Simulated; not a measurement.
# AlN: field gradients as cell or settings change

More tests of how the quadrupolar parameters of AlN respond to changes of cell, atoms or settings. The cell is a COD entry. Its positions were relaxed in an earlier run. Planned: z stretched by -2 %, ions relaxed; z stretched by -1 %, ions relaxed; z stretched by +1 %, ions relaxed; z stretched by +2 %, ions relaxed.

Program: an electronic-structure code. Level of theory: DFT, PBE, plane-wave PAW, default files, scalar-relativistic, frozen cores. These are calculated values, not measurements.

1 further run of the same task is left out (it didn't finish).

**1. The starting structure**

The structure is hexagonal, space group P6_3mc (No. 186). Conventional cell: a = 3.110 Å, b = 3.110 Å, c = 4.980 Å, α = 90.00°, β = 90.00°, γ = 120.00°. Al (site symmetry 3m) is surrounded by 4 N at 1.89 to 1.90 Å. N (site symmetry 3m) has 4 Al at 1.89 to 1.90 Å as nearest neighbours.

Structure file:

```cif
data_structure
_symmetry_space_group_name_H-M 'P6_3mc'
_symmetry_Int_Tables_number 186
_cell_length_a 3.1100
_cell_length_b 3.1100
_cell_length_c 4.9800
_cell_angle_alpha 90.000
_cell_angle_beta 90.000
_cell_angle_gamma 120.000
_cell_volume 41.71
loop_
_atom_site_label
_atom_site_type_symbol
_atom_site_symmetry_multiplicity
_atom_site_Wyckoff_symbol
_atom_site_fract_x
_atom_site_fract_y
_atom_site_fract_z
_atom_site_occupancy
Al1 Al 2 b 0.66667 0.33333 0.00000 1
N1 N 2 b 0.66667 0.33333 0.38200 1
```

The earlier run gave: gap on the mesh 4.20 eV, largest force 0.008 eV/Å, pressure 4.1 GPa.

The printed gradients, by site:

| site | atoms | first shell | V_zz (10²¹ V/m²) | η | C_Q (MHz) |
| --- | --- | --- | --- | --- | --- |
| Al | 1, 2 | 4 N at 1.89–1.90 Å; also 1 N at 3.08 Å | 0.48 | 0.00 | 1.69 (²⁷Al) |
| N | 3, 4 | 4 Al at 1.89–1.90 Å; also 1 Al at 3.08 Å | <0.01 | – | ≈0 (¹⁴N) |

V_zz is the principal component of the electric field gradient with the largest magnitude, η = (V_xx − V_yy)/V_zz and C_Q = eQV_zz/h. Q values from Pyykkö, Mol. Phys. 116, 1328 (2018).

**2. Z stretched by -2 %, ions relaxed**

input.yaml

```yaml
crystal:
  lattice:
    - [3.11, 0.0, 0.0]
    - [-1.555, 2.6933390058, 0.0]
    - [0.0, 0.0, 4.8804]
  atoms:
    - { symbol: Al, position: [0.6666666667, 0.3333333333, 0.0] }
    - { symbol: Al, position: [0.3333333333, 0.6666666667, 0.5] }
    - { symbol: "N", position: [0.6666666667, 0.3333333333, 0.382] }
    - { symbol: "N", position: [0.3333333333, 0.6666666667, 0.882] }
kpoints:
  mp_grid: { grid: [11, 11, 6] }
scf:
  occupations: { method: fermi_dirac, width: 0.02 }
hamiltonian:
  xc: pbe
  pseudopotentials: { kind: paw, frozen_core: stored }
output:
  forces: true
  stress: true
  populations: true
  efg: { quadrupole_moments_barn: { Al: 0.1466, "N": 0.02044 } }
relax:
  f_tol: 0.02
  max_steps: 60
```

Launch:

```
dft run input.yaml --threads 1 --pin off --max-ram 3072MiB --backend cpu --events-out ev --progress --plain --runs-dir out
```

What it wrote:

```text
Warning: output.stress: scf.convergence.dr2_threshold = 1e-7 eV (the SCF's general default) is looser than the 4e-10 eV advised for a printed stress (1e-10 eV for each atom of the cell: 4). What an SCF threshold leaves in a stress goes as its square root, and in the free energy as the threshold itself, and one threshold admits the most on a small cell: of the crystals measured, under no hybrid functional and no lock of the moments, on runs that ended without the residual-converged pass, on stresses that held no estimate of that error, the worst erred by over 100 MPa in a component at 1e-7 eV an atom and by under 5 at 1e-10. Every solve of this run answers to scf.convergence.dr2_threshold, and the tensor of one is reported: a single SCF on the reported geometry and on this run's grids (its basis.xc_grid and basis.ecutrho_ratio typed), with scf.convergence.dr2_threshold at 4e-10 eV or tighter, prints it and tightens no other solve. Else set scf.convergence.dr2_threshold to 4e-10 eV or tighter. The threshold is an SCF's pass mark: one that does not reach it within its budget of iterations ends unconverged, or closes short of it on a stop that the run arms, and scf.convergence.dr2_threshold's page says what that costs each kind of run
Warning: RAYON_NUM_THREADS=1 ignored (pool sized by the plan → 1); use --threads N
Engine: dft, x86_64-unknown-linux-gnu
Pseudopotentials: kind: paw
Pseudopotential: Al, paw, valence charge 3, recommended cutoff 420 eV (normal), Al.paw
Pseudopotential: N, paw, valence charge 5, recommended cutoff 420 eV (normal), N.paw
Functional definition: PBE
  parameter kappa = 0.804
  parameter beta = 0.06672455060314922
  exchange = pbe_x(kappa = kappa, mu = beta*pi^2/3)
  correlation = pbe_c(beta = beta)
Crystal: 4 atoms, lattice volume = 40.880 Å³
Basis set: ecut = 420 eV, 797 PW (Γ), exchange–correlation on 48×48×72 points (8 copies of the dense FFT grid, shifted against one another)
Bands: 12, of which v1, the nominal top of the filled ones, is band 8 counted from 1 (7 counted from 0)
Symmetry: 12 space group operations
Space group: P63mc (ITA 186), of the structure as read, at distance tolerance 3.4e-5 Å
k-points: 64 of 726 (time reversal used)
Non-local potential: Al, projectors of the file, l = 0: 2, l = 1: 2, l = 2: 1
Non-local potential: N, projectors of the file, l = 0: 2, l = 1: 2, l = 2: 1
PAW form: soft (Blöchl's): semilocal exchange-correlation on the pseudo side does not see the compensation charge
PAW one-centre angular grid: Al, 110 points (default); XC on 64 Gauss nodes
PAW one-centre angular grid: N, 110 points (default); XC on 64 Gauss nodes
Initial density: superposition of atomic densities (neutral atoms: chi_scale 0, normalization atom), corrected by the library's trained network
Initial wavefunctions: pseudopotential atomic-orbital guess
Functional: x = pbe(κ = 0.804, μ = 0.2195149727645171), c = pbe(β = 0.06672455060314922)
SCF iter   1: F=—  HF=-1848.450523 eV  |F-HF|=—  |Δ(HF+E_count)|=         —  Δρ=8.91e-4  dr2=1.51e-4  ethr=1.77e-3  ⟨swp⟩=6.2  Hψ=5235  notcnv=0
preconditioner: auto → none  [insulator: Δε(μ)=4.325 eV  Ē_g=13.295 eV  σ=0.020 eV  W_gap=1.00  n_scr=8 (ndim 8)  ℏωp=23.2 eV  f_vac=0.000  D(μ)=0.00/eV (n_scr^D=0)  ε∞_Penn≈4.1]
SCF iter   2: F=—  HF=-1848.450667 eV  |F-HF|=—  |Δ(HF+E_count)|=   1.44e-4  Δρ=4.23e-4  dr2=2.07e-5  ethr=9.46e-7  ⟨swp⟩=2.3  Hψ=1839  notcnv=0
iter 3 did not close the SCF: its close was put off for the readings that it lacked (scf_convergence_deferred on its scf_iter line)
SCF iter   3: F=-1848.450747 eV  HF=-1848.450745 eV  |F-HF|=2.44e-6  |Δ(HF+E_count)|=   7.74e-5  Δρ=7.81e-5  dr2=9.20e-7  ethr=1.29e-7  ⟨swp⟩=2.6  Hψ=1311  notcnv=0
iter 4 did not close the SCF: its close was put off for the readings that it lacked (scf_convergence_deferred on its scf_iter line)
SCF iter   4: F=-1848.450747 eV  HF=-1848.450747 eV  |F-HF|=8.81e-9  |Δ(HF+E_count)|=   2.70e-6  Δρ=7.98e-6  dr2=1.00e-8  ethr=5.75e-9  ⟨swp⟩=2.0  Hψ=1266  notcnv=0
iter 5 did not close the SCF: its close was put off for the readings that it lacked (scf_convergence_deferred on its scf_iter line)
SCF iter   5: F=-1848.450747 eV  HF=-1848.450747 eV  |F-HF|=4.01e-10  |Δ(HF+E_count)|=   1.03e-8  Δρ=1.74e-6  dr2=6.35e-10  ethr=6.27e-11  ⟨swp⟩=2.4  Hψ=1248  notcnv=0
SCF iter   6: F=-1848.450747 eV  HF=-1848.450747 eV  |F-HF|=2.27e-13  |Δ(HF+E_count)|=  1.71e-10  Δρ=2.51e-7  dr2=9.26e-12  ethr=3.97e-12  ⟨swp⟩=1.0  Hψ=2162  notcnv=0
SCF 1 converged in 6 iterations: F = -1848.450747 eV  dr2 = 9.26e-12
relax step   1: F+E_penalty+E_count = -1848.45074724 eV  Δ(F+E_penalty+E_count) = +0.000e0 eV  max|allowed force component| = 2.895e-1 eV/Å  Δτ_max = 0.0000 Å  (6 SCF iters, dr2 threshold 1.00e-5 eV, accepted)
Initial density: handed on by an earlier stage of this run
Initial wavefunctions: those handed on with the density
iter 1 solved again at ethr=8.31e-7 eV; its pass at ethr=3.10e-3 eV (dr2=1.33e-4 eV) is discarded
SCF iter   1: F=—  HF=-1848.453685 eV  |F-HF|=—  |Δ(HF+E_count)|=         —  Δρ=5.96e-4  dr2=1.39e-4  ethr=8.31e-7  ⟨swp⟩=1.0  Hψ=3143  notcnv=0
preconditioner: auto → none  [insulator: Δε(μ)=4.308 eV  Ē_g=13.298 eV  σ=0.020 eV  W_gap=1.00  n_scr=8 (ndim 8)  ℏωp=23.2 eV  f_vac=0.000  D(μ)=0.00/eV (n_scr^D=0)  ε∞_Penn≈4.1]
SCF iter   2: F=—  HF=-1848.453468 eV  |F-HF|=—  |Δ(HF+E_count)|=   2.17e-4  Δρ=1.94e-4  dr2=1.17e-5  ethr=8.31e-7  ⟨swp⟩=2.3  Hψ=1238  notcnv=0
iter 3 did not close the SCF: its close was put off for the readings that it lacked (scf_convergence_deferred on its scf_iter line)
SCF iter   3: F=-1848.453465 eV  HF=-1848.453465 eV  |F-HF|=3.79e-8  |Δ(HF+E_count)|=   3.04e-6  Δρ=4.20e-5  dr2=2.75e-7  ethr=7.30e-8  ⟨swp⟩=2.8  Hψ=1236  notcnv=0
iter 4 did not close the SCF: its close was put off for the readings that it lacked (scf_convergence_deferred on its scf_iter line)
SCF iter   4: F=-1848.453465 eV  HF=-1848.453465 eV  |F-HF|=7.09e-10  |Δ(HF+E_count)|=   4.77e-8  Δρ=3.16e-6  dr2=2.57e-9  ethr=1.72e-9  ⟨swp⟩=1.8  Hψ=1142  notcnv=0
iter 5 did not close the SCF: its close was put off for the readings that it lacked (scf_convergence_deferred on its scf_iter line)
SCF iter   5: F=-1848.453465 eV  HF=-1848.453465 eV  |F-HF|=2.43e-11  |Δ(HF+E_count)|=  1.86e-10  Δρ=8.01e-7  dr2=1.47e-10  ethr=1.60e-11  ⟨swp⟩=2.1  Hψ=1178  notcnv=0
SCF iter   6: F=-1848.453465 eV  HF=-1848.453465 eV  |F-HF|=2.50e-12  |Δ(HF+E_count)|=  2.86e-11  Δρ=1.32e-7  dr2=2.35e-12  ethr=1.00e-12  ⟨swp⟩=1.0  Hψ=2207  notcnv=0
SCF 2 converged in 6 iterations: F = -1848.453465 eV  dr2 = 2.35e-12
relax step   2: F+E_penalty+E_count = -1848.45346544 eV  Δ(F+E_penalty+E_count) = -2.718e-3 eV  max|allowed force component| = 2.101e-1 eV/Å  Δτ_max = 0.0027 Å  (6 SCF iters, dr2 threshold 5.24e-6 eV, accepted)
SCF iter   1: F=—  HF=-1848.457197 eV  |F-HF|=—  |Δ(HF+E_count)|=         —  Δρ=1.56e-3  dr2=9.67e-4  ethr=6.19e-5  ⟨swp⟩=3.4  Hψ=2800  notcnv=0
preconditioner: auto → none  [insulator: Δε(μ)=4.259 eV  Ē_g=13.300 eV  σ=0.020 eV  W_gap=1.00  n_scr=8 (ndim 8)  ℏωp=23.2 eV  f_vac=0.000  D(μ)=0.00/eV (n_scr^D=0)  ε∞_Penn≈4.1]
SCF iter   2: F=—  HF=-1848.456646 eV  |F-HF|=—  |Δ(HF+E_count)|=   5.50e-4  Δρ=5.07e-4  dr2=8.07e-5  ethr=6.04e-6  ⟨swp⟩=2.0  Hψ=1664  notcnv=0
SCF iter   3: F=—  HF=-1848.456626 eV  |F-HF|=—  |Δ(HF+E_count)|=   2.07e-5  Δρ=1.12e-4  dr2=1.99e-6  ethr=5.04e-7  ⟨swp⟩=2.7  Hψ=1255  notcnv=0
iter 4 did not close the SCF: its close was put off for the readings that it lacked (scf_convergence_deferred on its scf_iter line)
SCF iter   4: F=-1848.456626 eV  HF=-1848.456626 eV  |F-HF|=3.17e-9  |Δ(HF+E_count)|=   3.35e-7  Δρ=7.34e-6  dr2=1.38e-8  ethr=1.24e-8  ⟨swp⟩=1.8  Hψ=1142  notcnv=0
iter 5 did not close the SCF: its close was put off for the readings that it lacked (scf_convergence_deferred on its scf_iter line)
SCF iter   5: F=-1848.456626 eV  HF=-1848.456626 eV  |F-HF|=3.86e-10  |Δ(HF+E_count)|=   1.59e-9  Δρ=2.06e-6  dr2=1.09e-9  ethr=8.63e-11  ⟨swp⟩=2.1  Hψ=1198  notcnv=0
SCF iter   6: F=-1848.456626 eV  HF=-1848.456626 eV  |F-HF|=1.43e-11  |Δ(HF+E_count)|=  5.73e-11  Δρ=3.03e-7  dr2=1.36e-11  ethr=6.81e-12  ⟨swp⟩=1.0  Hψ=2186  notcnv=0
SCF 3 converged in 6 iterations: F = -1848.456626 eV  dr2 = 1.36e-11
relax step   3: F+E_penalty+E_count = -1848.45662593 eV  Δ(F+E_penalty+E_count) = -3.160e-3 eV  max|allowed force component| = 1.056e-2 eV/Å  Δτ_max = 0.0073 Å  (6 SCF iters, dr2 threshold 2.76e-6 eV, accepted)
iter 1 solved again at ethr=2.77e-11 eV; its pass at ethr=3.10e-3 eV (dr2=4.43e-9 eV) is discarded
SCF iter   1: F=—  HF=-1848.456800 eV  |F-HF|=—  |Δ(HF+E_count)|=         —  Δρ=6.32e-6  dr2=5.39e-9  ethr=2.77e-11  ⟨swp⟩=2.3  Hψ=3546  notcnv=0
preconditioner: auto → none  [insulator: Δε(μ)=4.266 eV  Ē_g=13.301 eV  σ=0.020 eV  W_gap=1.00  n_scr=8 (ndim 8)  ℏωp=23.2 eV  f_vac=0.000  D(μ)=0.00/eV (n_scr^D=0)  ε∞_Penn≈4.1]
SCF iter   2: F=—  HF=-1848.456626 eV  |F-HF|=—  |Δ(HF+E_count)|=   1.74e-4  Δρ=3.36e-6  dr2=1.79e-9  ethr=2.77e-11  ⟨swp⟩=1.6  Hψ=2872  notcnv=0
iter 3 did not close the SCF: its close was put off for the readings that it lacked (scf_convergence_deferred on its scf_iter line)
SCF iter   3: F=-1848.456626 eV  HF=-1848.456626 eV  |F-HF|=2.82e-10  |Δ(HF+E_count)|=  2.69e-10  Δρ=2.18e-6  dr2=6.78e-10  ethr=1.12e-11  ⟨swp⟩=1.0  Hψ=768  notcnv=0
iter 4 did not close the SCF: its close was put off for the readings that it lacked (scf_convergence_deferred on its scf_iter line)
SCF iter   4: F=-1848.456626 eV  HF=-1848.456626 eV  |F-HF|=1.48e-10  |Δ(HF+E_count)|=  1.82e-10  Δρ=1.41e-6  dr2=2.67e-10  ethr=4.24e-12  ⟨swp⟩=1.0  Hψ=768  notcnv=0
iter 5 did not close the SCF: its close was put off for the readings that it lacked (scf_convergence_deferred on its scf_iter line)
SCF iter   5: F=-1848.456626 eV  HF=-1848.456626 eV  |F-HF|=1.66e-11  |Δ(HF+E_count)|=  1.55e-10  Δρ=4.52e-7  dr2=2.66e-11  ethr=1.67e-12  ⟨swp⟩=1.3  Hψ=852  notcnv=0
SCF iter   6: F=-1848.456626 eV  HF=-1848.456626 eV  |F-HF|=1.59e-12  |Δ(HF+E_count)|=  1.64e-11  Δρ=1.66e-7  dr2=3.64e-12  ethr=1.00e-12  ⟨swp⟩=1.0  Hψ=1792  notcnv=0
SCF 4 converged in 6 iterations: F = -1848.456626 eV  dr2 = 3.64e-12
relax step   4: F+E_penalty+E_count = -1848.45662593 eV  Δ(F+E_penalty+E_count) = -1.137e-12 eV  max|allowed force component| = 1.057e-2 eV/Å  Δτ_max = 0.0000 Å  (6 SCF iters, accepted)
NSCF: frozen V_eff on 64 k-points
the band table was solved once a step of the walk had ended and its energy, with any forces and stress, was formed, with the checks that follow a solve (4684 applications of the Hamiltonian). They found nothing against the state; the energy, forces and stress were not computed again (output.eigenvalues in the input reference)
SCF converged after 6 iterations
Free energy (F): -1848.456626 eV
Harris-Foulkes:  -1848.456626 eV  (|F-HF|=1.59e-12)
Internal energy: -1848.456626 eV  (E = F + TS)
E sigma→0 (E₀):  -1848.456626 eV
Fermi energy:    9.656848 eV
--- Per-component energies (eV) ---
  E_band       = 33.553290
  E_kinetic    = 320.925194
  E_local      = -444.272772  (includes V_loc(G=0)·N_el)
  E_nonlocal   = 111.208105
  E_hartree    = 154.628868
  E_xc         = -204.301515
  E_vxc        = -216.742985  (∫ρ·V_xc dr)
  E_paw        = -1190.606904  (= ΣΔE_a)
  E_vpaw       = -46.822177  (= ΣTr[D̂ρ^β])
  E_aug_tail   = 0.000194  (compensation charges beyond the density's cutoff)
  E_ewald      = -596.037796
  E_smearing   = -0.000000  (= −TS)
  E_closure    = 0.000000  (closes the sum)
  Σ components = -1848.456626   (vs F -1848.456626, Δ=0.00e0)
--- Forces (eV/Å), atoms counted from 1 ---
  atom   1  Al     0.00000000    -0.00000000    -0.01057587
  atom   2  Al     0.00000000     0.00000000    -0.01057587
  atom   3  N     -0.00000000     0.00000000     0.01055610
  atom   4  N     -0.00000000    -0.00000000     0.01055610
  max |Σ_I F_I| component: 3.95e-5 eV/Å
--- Stress (GPa, compression-positive) ---
        6.613733       0.000000       0.000000
       -0.000000       6.613733       0.000000
        0.000000       0.000000      11.425538
  P = ⅓ Tr σ = 8.2177 GPa (82.177 kbar)
--- PAW observables at the nuclei: V_zz in 10²¹ V/m², potentials from the cell's mean, atoms counted from 1 ---
  atom   1  Al V_zz =    +0.497460   η = 0.0000   by run symmetry: allowed   C_q = +1.7634 MHz
            electrostatic potential = -1231.722372 V   contact ρ = none
  atom   2  Al V_zz =    +0.497460   η = 0.0000   by run symmetry: allowed   C_q = +1.7634 MHz
            electrostatic potential = -1231.722372 V   contact ρ = none
  atom   3  N  V_zz =    -0.310020   η = 0.0000   by run symmetry: allowed   C_q = -0.1532 MHz
            electrostatic potential = -517.044443 V   contact ρ = none
  atom   4  N  V_zz =    -0.310020   η = 0.0000   by run symmetry: allowed   C_q = -0.1532 MHz
            electrostatic potential = -517.044443 V   contact ρ = none
--- Band table (eV; the first three rows and the last of 64) ---
  k-point 0: bands = ["-7.9224", "-5.6265", "1.3817", "6.4045", "6.4045", "7.1165", "7.1165", "7.5205", "11.7863", "14.0619", "18.3217", "18.5036"]
  k-point 1: bands = ["-7.8097", "-5.8515", "1.7699", "6.4497", "6.4497", "6.9137", "7.0660", "7.0660", "12.2733", "14.1443", "18.1310", "18.4644"]
  k-point 2: bands = ["-7.4827", "-6.3828", "2.7812", "5.6068", "6.5743", "6.5743", "6.9302", "6.9302", "13.2099", "14.2505", "17.8232", "18.5103"]
  k-point 63: bands = ["-5.3408", "-5.3408", "2.3407", "2.3407", "3.6564", "3.6564", "6.6664", "6.6664", "14.6244", "14.6244", "15.8107", "15.8107"]
--- Relaxed structure (4 steps of the walk, 4 accepted, 0 SCFs on fresh bases) ---
  F+E_penalty+E_count = -1848.45662593 eV   max|allowed force component| = 1.057e-2 eV/Å
  atoms:
    - { symbol: Al, position: [0.6666666666666665, 0.33333333333333326, -0.002043912635589041] }
    - { symbol: Al, position: [0.33333333333333326, 0.6666666666666665, 0.4979560873644108] }
    - { symbol: N, position: [0.6666666666666665, 0.33333333333333326, 0.38404391263558896] }
    - { symbol: N, position: [0.33333333333333326, 0.6666666666666665, 0.8840439126355887] }
--- Löwdin populations: 4 sites ---
  site symbol       q [e]
     0     Al      1.8899
     1     Al      1.8899
     2      N      6.0450
     3      N      6.0450
  spilling = 0.008139 (of n_electrons = 16.000000)
```

Run time: 26 s. Hardware: 1 thread of Intel Xeon at 2.50GHz (Skylake/Cascade Lake), shared host; peak memory 0.37 GiB.

Relaxation path:

```tsv
step	energy change (eV)	largest force component (eV/Å)
1	0.0000	0.289
2	-0.0027	0.210
3	-0.0059	0.011
4	-0.0059	0.011
```

Largest displacement: 0.010 Å (atom 3 and its like, N); mean 0.010 Å.

State: gap on the mesh 4.27 eV, largest force 0.011 eV/Å, pressure 8.2 GPa.

The printed gradients, by site:

| site | atoms | first shell | V_zz (10²¹ V/m²) | η | C_Q (MHz) |
| --- | --- | --- | --- | --- | --- |
| Al | 1, 2 | 4 N at 1.88 Å; also 1 N at 3.00 Å | 0.50 | 0.00 | 1.76 (²⁷Al) |
| N | 3, 4 | 4 Al at 1.88 Å; also 1 Al at 3.00 Å | -0.31 | 0.00 | -0.153 (¹⁴N) |

Direction of the V_zz axis (Cartesian unit vector):

```tsv
site	atom	x	y	z
Al	1	0.00	0.00	1.00
N	3	0.00	0.00	1.00
```

(Continued in part 2 of 4.)
